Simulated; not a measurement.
# In2O3 (R-3c): Hg in place of In, part 3 of 4

Aim: put Hg in place of In into a supercell of In2O3 (R-3c) with 40 atoms, relax the atoms and find what it costs and how the neighbours respond, in several charge states.

DFT PBE, scalar-relativistic, plane waves, PAW. The steps go on from the part before.

### 8 Charge -1, atoms relaxed

input.yaml

```yaml
crystal:
  lattice:
    - [-5.5752353369, -3.2188636226, 4.9190313828]
    - [5.5752353369, -3.2188636226, 4.9190313828]
    - [0.0, 6.4377272451, 4.9190313828]
  atoms:
    - { symbol: Hg, position: [0.6382710602, 0.6382710602, 0.6382710602] }
    - { symbol: In, position: [0.1425176468, 0.1421457504, 0.6422954443] }
    - { symbol: In, position: [0.1421457504, 0.6422954443, 0.1425176468] }
    - { symbol: In, position: [0.6422954443, 0.1425176468, 0.1421457504] }
    - { symbol: In, position: [0.8557273116, 0.8557273116, 0.8557273116] }
    - { symbol: In, position: [0.3542829305, 0.3561913994, 0.8587882884] }
    - { symbol: In, position: [0.3561913994, 0.8587882884, 0.3542829305] }
    - { symbol: In, position: [0.8587882884, 0.3542829305, 0.3561913994] }
    - { symbol: In, position: [0.3572885078, 0.3572885078, 0.3572885078] }
    - { symbol: In, position: [0.8578363183, 0.8577139356, 0.355620825] }
    - { symbol: In, position: [0.8577139356, 0.355620825, 0.8578363183] }
    - { symbol: In, position: [0.355620825, 0.8578363183, 0.8577139356] }
    - { symbol: In, position: [0.1426968486, 0.1426968486, 0.1426968486] }
    - { symbol: In, position: [0.6429208585, 0.641129714, 0.1433136955] }
    - { symbol: In, position: [0.641129714, 0.1433136955, 0.6429208585] }
    - { symbol: In, position: [0.1433136955, 0.6429208585, 0.641129714] }
    - { symbol: O, position: [0.6018821143, 0.2510282877, 0.3984115438] }
    - { symbol: O, position: [0.101242351, 0.7498505909, 0.3967853421] }
    - { symbol: O, position: [0.1018320355, 0.2490154056, 0.8983741226] }
    - { symbol: O, position: [0.6001137223, 0.7574991307, 0.905463243] }
    - { symbol: O, position: [0.2510282877, 0.3984115438, 0.6018821143] }
    - { symbol: O, position: [0.7574991307, 0.905463243, 0.6001137223] }
    - { symbol: O, position: [0.7498505909, 0.3967853421, 0.101242351] }
    - { symbol: O, position: [0.2490154056, 0.8983741226, 0.1018320355] }
    - { symbol: O, position: [0.3984115438, 0.6018821143, 0.2510282877] }
    - { symbol: O, position: [0.8983741226, 0.1018320355, 0.2490154056] }
    - { symbol: O, position: [0.905463243, 0.6001137223, 0.7574991307] }
    - { symbol: O, position: [0.3967853421, 0.101242351, 0.7498505909] }
    - { symbol: O, position: [0.3870400192, 0.7593274124, 0.6014678036] }
    - { symbol: O, position: [0.8988791636, 0.2513926733, 0.6017325736] }
    - { symbol: O, position: [0.8990311284, 0.7509974036, 0.1004061397] }
    - { symbol: O, position: [0.3977803758, 0.2489659746, 0.1027409078] }
    - { symbol: O, position: [0.6014678036, 0.3870400192, 0.7593274124] }
    - { symbol: O, position: [0.1004061397, 0.8990311284, 0.7509974036] }
    - { symbol: O, position: [0.1027409078, 0.3977803758, 0.2489659746] }
    - { symbol: O, position: [0.6017325736, 0.8988791636, 0.2513926733] }
    - { symbol: O, position: [0.7593274124, 0.6014678036, 0.3870400192] }
    - { symbol: O, position: [0.2489659746, 0.1027409078, 0.3977803758] }
    - { symbol: O, position: [0.2513926733, 0.6017325736, 0.8988791636] }
    - { symbol: O, position: [0.7509974036, 0.1004061397, 0.8990311284] }
  host:
    lattice:
      - [2.7876176685, 1.6094318113, 4.9190313828]
      - [-2.7876176685, 1.6094318113, 4.9190313828]
      - [0.0, -3.2188636226, 4.9190313828]
    atoms:
      - { symbol: In, position: [0.6427970984, 0.6427970984, 0.6427970984] }
      - { symbol: In, position: [0.8572029016, 0.8572029016, 0.8572029016] }
      - { symbol: In, position: [0.3572029016, 0.3572029016, 0.3572029016] }
      - { symbol: In, position: [0.1427970984, 0.1427970984, 0.1427970984] }
      - { symbol: O, position: [0.0465672021, 0.75, 0.4534327979] }
      - { symbol: O, position: [0.75, 0.4534327979, 0.0465672021] }
      - { symbol: O, position: [0.4534327979, 0.0465672021, 0.75] }
      - { symbol: O, position: [0.9534327979, 0.25, 0.5465672021] }
      - { symbol: O, position: [0.5465672021, 0.9534327979, 0.25] }
      - { symbol: O, position: [0.25, 0.5465672021, 0.9534327979] }
total_charge: -1
basis:
  ecutwfc: 420
  xc_grid: 2
kpoints:
  mp_grid: { grid: [2, 2, 2], shift: [0.5, 0.5, 0.5] }
hamiltonian:
  xc: pbe
scf:
  occupations: { method: gaussian, width: 0.02 }
output:
  forces: true
  stress: false
  eigenvalues: true
  charged_corrections:
    defect_position: [0.6427971, 0.6427971, 0.6427971]
    epsilon: [[12.976, 0.0, 0.0], [0.0, 12.976, 0.0], [0.0, 0.0, 16.5153]]
  write_density: true
  write_potential: true
  elf: true
  volumetric_format: npy
relax:
  adjacent_minimum: "off"
  f_tol: 0.03
  max_steps: 40
```

The run is started by

```console
$ dft run input.yaml --threads 8 --pin off --max-ram 16384MiB --backend cpu --events-out ev --progress --plain --runs-dir out
```

Output (excerpt; [...] marks lines left out):

```text
Warning: RAYON_NUM_THREADS=8 ignored (pool sized by the plan → 8); use --threads N
[...]
Pseudopotentials: kind: paw
Pseudopotential: Hg, paw, valence charge 20, recommended cutoff 420 eV (normal), Hg.paw
Pseudopotential: In, paw, valence charge 13, recommended cutoff 420 eV (normal), In.paw
Pseudopotential: O, paw, valence charge 6, recommended cutoff 420 eV (normal), O.paw
Functional definition: PBE
[...]
Crystal: 40 atoms, lattice volume = 529.659 Å³
[...]
relax step   5: F+E_penalty+E_count = -111387.95739535 eV  Δ(F+E_penalty+E_count) = -2.353e-3 eV  max|allowed force component| = 2.296e-2 eV/Å  Δτ_max = 0.0216 Å  (6 SCF iters, dr2 threshold 9.99e-7 eV, accepted)
[...]
relax step   6: F+E_penalty+E_count = -111387.95739581 eV  Δ(F+E_penalty+E_count) = -4.587e-7 eV  max|allowed force component| = 2.294e-2 eV/Å  Δτ_max = 0.0000 Å  (3 SCF iters, accepted)
SCF converged after 3 iterations
Free energy (F): -111387.957396 eV
[...]
E sigma→0 (E₀):  -111387.957396 eV
Fermi energy:    9.843443 eV
[...]
```

(Part 3 of 4 ends here.)

Wall-clock times, where recorded: PBE single point (40 atoms), 3.2 s; PBE cell relaxation (10 atoms), 16 s; PBE relaxation (2 runs, 40 atoms), 40 to 74 s each. They ran on 8 threads of Arm Neoverse V2. This isn't a like-for-like benchmark. The machines were shared, so the times are rough. The program was a development build.
